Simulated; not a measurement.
# Al2O3: the cost of one run

Computed with an electronic-structure code (DFT r2SCAN, scalar-relativistic, plane waves, PAW, unless a step's input says otherwise).

## Step 1: The system as given

Symmetry: R3m, No. 160, trigonal system. Conventional cell: a = 3.002 Å, b = 3.002 Å, c = 17.300 Å, α = 90.00°, β = 90.00°, γ = 120.00°. Around Al (site symmetry 3m) lie 6 O at 1.96 to 1.98 Å. Al (site symmetry 3m) has 5 O at 1.73 to 1.96 Å as nearest neighbours. Around O (site symmetry 3m) lie 3 Al at 1.73 Å. O (site symmetry 3m) is surrounded by 4 Al at 1.92 to 1.98 Å. Around O (site symmetry 3m) lie 4 Al at 1.96 Å.

Structure file:

```
Al O
1.0
     1.50084    0.86651    5.76671
    -1.50084    0.86651    5.76671
     0.00000   -1.73302    5.76671
Al O
2 3
Cartesian
  0.0000 0.0000 13.9623
  0.0000 0.0000 5.3066
  0.0000 0.0000 16.8128
  0.0000 0.0000 7.2293
  0.0000 0.0000 3.3475
```

It goes back to an entry of the Materials Project, which need not be the stable form.

The cell is taken as given, not relaxed at this level.

## Step 2: Zero of energy

The reference gives a free energy of -2794.7804 eV, pressure 0.68 GPa, largest force 0.023 eV/Å and gap on the mesh 5.09 eV. It was computed beforehand with the settings of the runs below.

## Step 3: Setting up one atom moved over a plane

Atom 4 (O) is moved by p along (0.000, 1.000, 0.000) and q along (0.000, 0.000, 1.000) (Å), all else fixed; its images in the other cells move with it. Points alike by symmetry are run once.

## Step 4: At p = -0.300, q = -0.300

Contents of input.yaml:

```yaml
crystal:
  lattice:
    - [1.500843248, 0.8665122532, 5.76671378]
    - [-1.500843248, 0.8665122532, 5.76671378]
    - [0.0, -1.7330245065, 5.76671378]
  atoms:
    - { symbol: Al, position: [0.80706128, 0.80706128, 0.80706128] }
    - { symbol: Al, position: [0.30673961, 0.30673961, 0.30673961] }
    - { symbol: O, position: [0.97182741, 0.97182741, 0.97182741] }
    - { symbol: O, position: [0.3428323827, 0.3428323827, 0.5159401483] }
    - { symbol: O, position: [0.19349481, 0.19349481, 0.19349481] }
basis:
  ecutwfc: 500
kpoints:
  mp_grid: { grid: [12, 12, 12] }
hamiltonian:
  xc: r2scan
scf:
  occupations: { method: gaussian, width: 0.05 }
output:
  forces: true
  stress: true
  eigenvalues: true
```

The run is started by

```bash
> dft run input.yaml --threads 1 --pin off --max-ram 2560MiB --backend cpu --events-out ev --progress --plain --runs-dir out
```

Q: Estimate wall time and peak memory on 1 thread of Arm Neoverse V2, shared host.

About 73 s, with a peak of 0.79 GiB.
